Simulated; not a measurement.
# AlGeH₆NSi: one molecule under many settings

How do the results and run time of AlGeH₆NSi respond when the settings are drawn wide?

Program: an electronic-structure code, Gaussian basis. Level of theory: the settings change from run to run. These are calculated values, not measurements.

## (1) The relaxed structure

An earlier PBE0-D4 in a triple-zeta def2 set relaxation fixed the geometry.

SMILES `[SiH3][Al]1[NH][GeH2]1`, 10 atoms, charge 0, spin multiplicity 1.

Atoms are counted from 1 here; the program's logs count them from 0.

Bond lengths: Si1–Al2 2.447 Å, Si1–H5 1.489 Å, Si1–H6 1.488 Å, Si1–H7 1.489 Å, Al2–N3 1.750 Å, Al2–Ge4 2.366 Å, N3–Ge4 1.913 Å, N3–H8 1.007 Å, Ge4–H9 1.548 Å, Ge4–H10 1.548 Å. Angles: Al2–Si1–H5 111.4°, Al2–Si1–H6 110.2°, Al2–Si1–H7 109.8°, H5–Si1–H6 108.6°, H5–Si1–H7 108.6°, H6–Si1–H7 108.1°, Si1–Al2–N3 140.8°, Si1–Al2–Ge4 166.3°, N3–Al2–Ge4 52.8°, Al2–N3–Ge4 80.3°, Al2–N3–H8 150.9°, Ge4–N3–H8 128.7°, Al2–Ge4–N3 46.8°, Al2–Ge4–H9 126.3°, Al2–Ge4–H10 126.4°, N3–Ge4–H9 112.1°, N3–Ge4–H10 112.1°, H9–Ge4–H10 107.1°.

## (2) B3LYP5/6-31G

Options: a point charge of -1.00 e beside it.

in.yaml

```yaml
crystal:
  periodic: [false, false, false]
  atoms:
    - {symbol: Si, position_ang: [-1.557336, 1.326105, -1.413229]}
    - {symbol: Al, position_ang: [0.012834, 0.114301, 0.020218]}
    - {symbol: N, position_ang: [0.517641, -1.516670, 0.404877]}
    - {symbol: Ge, position_ang: [1.681857, -0.538024, 1.564495]}
    - {symbol: H, position_ang: [-2.556341, 0.406359, -2.023072]}
    - {symbol: H, position_ang: [-2.281392, 2.359270, -0.623649]}
    - {symbol: H, position_ang: [-0.816035, 2.013118, -2.506591]}
    - {symbol: H, position_ang: [0.445419, -2.513289, 0.279441]}
    - {symbol: H, position_ang: [1.462421, -0.903137, 3.052254]}
    - {symbol: H, position_ang: [3.174032, -0.799134, 1.248156]}
basis:
  gaussian: {orbitals: 6-31G, point_charges: [{charge: -1.00, position_ang: [6.788, -0.462, -0.487]}]}
hamiltonian: {xc: {name: B3LYP5}}
```

Launch:

```bash
dft run in.yaml --threads 4 --pin off --events-out ev --progress --plain --max-ram 10444MiB
```

The program printed:

```text
Functional definition: B3LYP5
  name "B3LYP5"
  cite "Stephens, Devlin, Chabalowski & Frisch, J. Phys. Chem. 98, 11623 (1994) doi:10.1021/j100096a001"
  cite "Becke, Phys. Rev. A 38, 3098 (1988) doi:10.1103/PhysRevA.38.3098"
  cite "Lee, Yang & Parr, Phys. Rev. B 37, 785 (1988) doi:10.1103/PhysRevB.37.785"
  cite "Vosko, Wilk & Nusair, Can. J. Phys. 58, 1200 (1980) doi:10.1139/p80-159"
  parameter a0 = 0.2
  parameter ax = 0.72
  parameter ac = 0.81
  exchange = (1 - a0 - ax)*slater_x + ax*b88_x + a0*exact_x
  correlation = (1 - ac)*vwn5_c + ac*lyp_c
852 factors; integrals over basis functions are off by at most 3.9e-4 eV
mean field evaluation 1: about -72552.8400 eV, gradient 6.8e1 eV
mean field evaluation 2: about -72494.9912 eV, gradient 1.4e2 eV
mean field evaluation 4: about -72562.7706 eV, gradient 9.7e0 eV
mean field evaluation 8: about -72563.0790 eV, gradient 5.3e-1 eV
mean field evaluation 16: about -72563.0800 eV, gradient 1.1e-4 eV
mean field -72563.08004649 eV, -2666.6440066862 hartree, gradient 2.2e-5 eV, S^2 0.000000; 0 other end points of the search recorded, 0 dependent functions left out
reference -72563.08034723 eV, -2666.6440177384 hartree; 36, 36 occupied and 40, 40 virtual orbitals, 852 factors
Total energy: -72563.08034723 eV, -2666.6440177384 hartree
```

Wall time 1 s (4 threads of Intel Xeon at 2.60GHz, shared host).

## (3) BHLYP/STO-3G

Set apart from the defaults: atoms shaken by 0.03 Å, density fitting with cc-pVTZ-jkfit, a grid of angular degree 47, D3(BJ) with three-body dispersion.

in.yaml

```yaml
crystal:
  periodic: [false, false, false]
  atoms:
    - {symbol: Si, position_ang: [-1.555917, 1.356422, -1.389656]}
    - {symbol: Al, position_ang: [-0.030449, 0.139326, -0.018510]}
    - {symbol: N, position_ang: [0.489495, -1.530309, 0.364472]}
    - {symbol: Ge, position_ang: [1.699209, -0.474591, 1.514752]}
    - {symbol: H, position_ang: [-2.552806, 0.404419, -2.047600]}
    - {symbol: H, position_ang: [-2.286329, 2.338811, -0.624422]}
    - {symbol: H, position_ang: [-0.779399, 2.040635, -2.501494]}
    - {symbol: H, position_ang: [0.443301, -2.522230, 0.303482]}
    - {symbol: H, position_ang: [1.475423, -0.890661, 3.085675]}
    - {symbol: H, position_ang: [3.169713, -0.727529, 1.265738]}
basis:
  gaussian: {orbitals: STO-3G, fitting: {mean_field: cc-pVTZ-jkfit}, final_grid: {core_spheres: 20, valence_spheres: 16, degree: 47}}
hamiltonian: {xc: {name: BHLYP}, dispersion: d3bjatm}
output: {forces: true}
```

Launched as before.

The program printed, cut to the lines that bear on the results:

```text
Functional definition: BHLYP
  name "BHLYP"
  cite "Becke, J. Chem. Phys. 98, 1372 (1993) doi:10.1063/1.464304"
  cite "Becke, Phys. Rev. A 38, 3098 (1988) doi:10.1103/PhysRevA.38.3098"
  cite "Lee, Yang & Parr, Phys. Rev. B 37, 785 (1988) doi:10.1103/PhysRevB.37.785"
[...]
708 factors; integrals over basis functions are off by at most 1.8e-2 eV
[...]
mean field -71738.28503760 eV, -2636.3333491756 hartree, gradient 1.7e-5 eV, S^2 0.000000; 0 other end points of the search recorded, 0 dependent functions left out
[...]
reference -71738.28521417 eV, -2636.3333556644 hartree; 36, 36 occupied and 11, 11 virtual orbitals, 708 factors
Total energy: -71738.63178526 eV, -2636.3460919173 hartree
Atom 0 at    -1.555917     1.356422    -1.389656 Å, force     0.723463    -1.306217    -1.200081 eV/Å
Atom 1 at    -0.030449     0.139326    -0.018510 Å, force     1.383191    -2.709660     1.152362 eV/Å
Atom 2 at     0.489495    -1.530309     0.364472 Å, force     1.314773     6.254286     1.354737 eV/Å
Atom 3 at     1.699209    -0.474591     1.514752 Å, force    -1.758782    -1.736077    -0.096234 eV/Å
Atom 4 at    -2.552806     0.404419    -2.047600 Å, force     1.326369     1.427152     0.910740 eV/Å
Atom 5 at    -2.286329     2.338811    -0.624422 Å, force     0.100984    -0.112502    -0.290971 eV/Å
Atom 6 at    -0.779399     2.040635    -2.501494 Å, force    -1.156713    -0.751861     1.441492 eV/Å
Atom 7 at     0.443301    -2.522230     0.303482 Å, force    -0.368011    -2.119527    -0.412223 eV/Å
Atom 8 at     1.475423    -0.890661     3.085675 Å, force     0.409693     0.838028    -3.098868 eV/Å
Atom 9 at     3.169713    -0.727529     1.265738 Å, force    -1.974968     0.216379     0.239046 eV/Å
Dipole moment:    -0.288496     0.267530    -0.254150 e Å
```

Wall time 0.75 s (4 threads of Intel Xeon at 2.60GHz, shared host).

Largest force 6.533 eV/Å, dipole 2.25 D.

## (4) revPBE/def2-TZVPD

This run has charge -1, multiplicity 2, coordinates scaled by 1.25, a grid of angular degree 47, D3(BJ) dispersion.

in.yaml

```yaml
crystal:
  periodic: [false, false, false]
  atoms:
    - {symbol: Si, position_ang: [-1.946671, 1.657631, -1.766537]}
    - {symbol: Al, position_ang: [0.016042, 0.142876, 0.025272]}
    - {symbol: N, position_ang: [0.647051, -1.895838, 0.506096]}
    - {symbol: Ge, position_ang: [2.102321, -0.672530, 1.955619]}
    - {symbol: H, position_ang: [-3.195426, 0.507949, -2.528840]}
    - {symbol: H, position_ang: [-2.851740, 2.949087, -0.779562]}
    - {symbol: H, position_ang: [-1.020044, 2.516398, -3.133239]}
    - {symbol: H, position_ang: [0.556774, -3.141611, 0.349302]}
    - {symbol: H, position_ang: [1.828027, -1.128921, 3.815317]}
    - {symbol: H, position_ang: [3.967540, -0.998917, 1.560195]}
basis:
  gaussian: {orbitals: def2-TZVPD, final_grid: {core_spheres: 20, valence_spheres: 16, degree: 47}}
total_charge: -1
magnetization: {spin_polarized: true, initial_magnetization: 1}
hamiltonian: {xc: {name: revPBE}, dispersion: d3bj}
output: {forces: true}
```

Launched as before.

The program printed, cut to the lines that bear on the results:

```text
Functional definition: revPBE
  name "revPBE"
  cite "Zhang & Yang, Phys. Rev. Lett. 80, 890 (1998) doi:10.1103/PhysRevLett.80.890"
  cite "Perdew, Burke & Ernzerhof, Phys. Rev. Lett. 77, 3865 (1996) doi:10.1103/PhysRevLett.77.3865"
[...]
1397 factors; their error is unknown
[...]
mean field -72569.23247398 eV, -2666.8701042263 hartree, gradient 7.3e-5 eV, S^2 0.758705; 6 other end points of the search recorded, 0 dependent functions left out
[...]
reference -72569.23256577 eV, -2666.8701075994 hartree; 37, 36 occupied and 194, 195 virtual orbitals, 1397 factors
Total energy: -72569.81146691 eV, -2666.8913818239 hartree
Atom 0 at    -1.946671     1.657631    -1.766537 Å, force    -0.531888     0.278528    -0.521492 eV/Å
Atom 1 at     0.016042     0.142876     0.025272 Å, force     0.795314    -2.315280     0.619646 eV/Å
Atom 2 at     0.647051    -1.895838     0.506096 Å, force     0.190722    -0.745974     0.138867 eV/Å
Atom 3 at     2.102321    -0.672530     1.955619 Å, force    -0.299243    -0.892505    -0.333327 eV/Å
Atom 4 at    -3.195426     0.507949    -2.528840 Å, force     1.245286     1.611563     0.683027 eV/Å
Atom 5 at    -2.851740     2.949087    -0.779562 Å, force     0.922719    -1.426046    -1.418016 eV/Å
Atom 6 at    -1.020044     2.516398    -3.133239 Å, force    -1.362014    -0.869065     1.494708 eV/Å
Atom 7 at     0.556774    -3.141611     0.349302 Å, force     0.291783     4.306369     0.522475 eV/Å
Atom 8 at     1.828027    -1.128921     3.815317 Å, force     0.412142     0.089630    -1.687481 eV/Å
Atom 9 at     3.967540    -0.998917     1.560195 Å, force    -1.664819    -0.037220     0.501593 eV/Å
Dipole moment:     0.338501    -0.047532     0.325472 e Å
```

Wall time 10 s (4 threads of Intel Xeon at 2.60GHz, shared host); peak memory 0.59 GiB.

Largest force 4.348 eV/Å, ⟨S²⟩ 0.759.

## (5) B3LYP5/6-31G*

Options: density fitting with cc-pVTZ-jkfit.

in.yaml

```yaml
crystal:
  periodic: [false, false, false]
  atoms:
    - {symbol: Si, position_ang: [-1.557336, 1.326105, -1.413229]}
    - {symbol: Al, position_ang: [0.012834, 0.114301, 0.020218]}
    - {symbol: N, position_ang: [0.517641, -1.516670, 0.404877]}
    - {symbol: Ge, position_ang: [1.681857, -0.538024, 1.564495]}
    - {symbol: H, position_ang: [-2.556341, 0.406359, -2.023072]}
    - {symbol: H, position_ang: [-2.281392, 2.359270, -0.623649]}
    - {symbol: H, position_ang: [-0.816035, 2.013118, -2.506591]}
    - {symbol: H, position_ang: [0.445419, -2.513289, 0.279441]}
    - {symbol: H, position_ang: [1.462421, -0.903137, 3.052254]}
    - {symbol: H, position_ang: [3.174032, -0.799134, 1.248156]}
basis:
  gaussian: {orbitals: "6-31G*", fitting: {mean_field: cc-pVTZ-jkfit}}
hamiltonian: {xc: {name: B3LYP5}}
output: {forces: true}
```

Launched as before.

The program printed, cut to the lines that bear on the results:

```text
Functional definition: B3LYP5
  name "B3LYP5"
  cite "Stephens, Devlin, Chabalowski & Frisch, J. Phys. Chem. 98, 11623 (1994) doi:10.1021/j100096a001"
  cite "Becke, Phys. Rev. A 38, 3098 (1988) doi:10.1103/PhysRevA.38.3098"
  cite "Lee, Yang & Parr, Phys. Rev. B 37, 785 (1988) doi:10.1103/PhysRevB.37.785"
  cite "Vosko, Wilk & Nusair, Can. J. Phys. 58, 1200 (1980) doi:10.1139/p80-159"
[...]
708 factors; integrals over basis functions are off by at most 1.3e-1 eV
[...]
mean field -72566.43073084 eV, -2666.7671420650 hartree, gradient 1.6e-5 eV, S^2 0.000000; 0 other end points of the search recorded, 0 dependent functions left out
[...]
reference -72566.43103320 eV, -2666.7671531764 hartree; 36, 36 occupied and 64, 64 virtual orbitals, 708 factors
Total energy: -72566.43103320 eV, -2666.7671531764 hartree
Atom 0 at    -1.557336     1.326105    -1.413229 Å, force     0.006840     0.023040     0.001336 eV/Å
Atom 1 at     0.012834     0.114301     0.020218 Å, force    -0.250743     0.398193    -0.209726 eV/Å
Atom 2 at     0.517641    -1.516670     0.404877 Å, force    -0.110778    -0.363157    -0.126777 eV/Å
Atom 3 at     1.681857    -0.538024     1.564495 Å, force     0.291524     0.295424     0.293519 eV/Å
Atom 4 at    -2.556341     0.406359    -2.023072 Å, force    -0.035405    -0.007599    -0.025830 eV/Å
Atom 5 at    -2.281392     2.359270    -0.623649 Å, force    -0.034700     0.029832    -0.004351 eV/Å
Atom 6 at    -0.816035     2.013118    -2.506591 Å, force    -0.007880     0.025105    -0.038624 eV/Å
Atom 7 at     0.445419    -2.513289     0.279441 Å, force    -0.026226    -0.279846    -0.040627 eV/Å
Atom 8 at     1.462421    -0.903137     3.052254 Å, force    -0.006083    -0.065406     0.170630 eV/Å
Atom 9 at     3.174032    -0.799134     1.248156 Å, force     0.173451    -0.055585    -0.019551 eV/Å
Dipole moment:    -0.184993    -0.013333    -0.174242 e Å
```

It took 0.95 s on 4 threads of Intel Xeon at 2.60GHz, shared host.

Largest force 0.515 eV/Å, dipole 1.22 D.

## (6) wB97X/cc-pVTZ

Set apart from the defaults: a point charge of 0.50 e beside it, the search for lower states set to light.

Edit in.yaml of step 5 so:

```diff
@@ -14,4 +14,5 @@
 basis:
-  gaussian: {orbitals: "6-31G*", fitting: {mean_field: cc-pVTZ-jkfit}}
-hamiltonian: {xc: {name: B3LYP5}}
+  gaussian: {orbitals: cc-pVTZ, point_charges: [{charge: 0.50, position_ang: [7.397, 0.908, -0.351]}]}
+hamiltonian: {xc: {name: wB97X}}
+scf: {lower_state_search: light}
 output: {forces: true}
```

The command is unchanged.

The program printed, cut to the lines that bear on the results:

```text
Functional definition: wB97X
  name "wB97X"
  cite "Chai & Head-Gordon, J. Chem. Phys. 128, 084106 (2008) doi:10.1063/1.2834918"
  cite "Becke, J. Chem. Phys. 107, 8554 (1997) doi:10.1063/1.475007"
[...]
  # The coefficients of nought are those of the uniform gas.
[...]
      + exact_x_lr(omega)
[...]
      + integral(e_c_pw_opposite_spin*poly(b97_u_opposite, 1, cos1, cos2, cos3, cos4))
1499 factors; their error is unknown
339 factors; integrals over basis functions are off by at most 1.2e-5 eV
[...]
mean field -72582.99236236 eV, -2667.3757707975 hartree, gradient 8.0e-5 eV, S^2 0.000000; 0 other end points of the search recorded, 0 dependent functions left out
[...]
reference -72582.99231784 eV, -2667.3757691614 hartree; 36, 36 occupied and 189, 189 virtual orbitals, 1499 factors
Total energy: -72582.99231784 eV, -2667.3757691614 hartree
Atom 0 at    -1.557336     1.326105    -1.413229 Å, force    -0.043823     0.058936    -0.008566 eV/Å
Atom 1 at     0.012834     0.114301     0.020218 Å, force    -0.087671     0.027029    -0.049190 eV/Å
Atom 2 at     0.517641    -1.516670     0.404877 Å, force     0.189156    -0.083846     0.079165 eV/Å
Atom 3 at     1.681857    -0.538024     1.564495 Å, force    -0.172026    -0.083856     0.007050 eV/Å
Atom 4 at    -2.556341     0.406359    -2.023072 Å, force     0.069067     0.012494     0.040933 eV/Å
Atom 5 at    -2.281392     2.359270    -0.623649 Å, force     0.038765    -0.038717    -0.018037 eV/Å
Atom 6 at    -0.816035     2.013118    -2.506591 Å, force    -0.005092    -0.025595     0.036610 eV/Å
Atom 7 at     0.445419    -2.513289     0.279441 Å, force    -0.026038     0.101132     0.025484 eV/Å
Atom 8 at     1.462421    -0.903137     3.052254 Å, force     0.071247     0.037609    -0.142150 eV/Å
Atom 9 at     3.174032    -0.799134     1.248156 Å, force    -0.018342     0.003402     0.018667 eV/Å
Dipole moment:    -0.359610     0.047199    -0.206230 e Å
```

It took 7 s on 4 threads of Intel Xeon at 2.60GHz, shared host; peak memory 0.87 GiB.

Largest force 0.222 eV/Å, dipole 2.00 D.

(Part 1 of 2 ends here.)
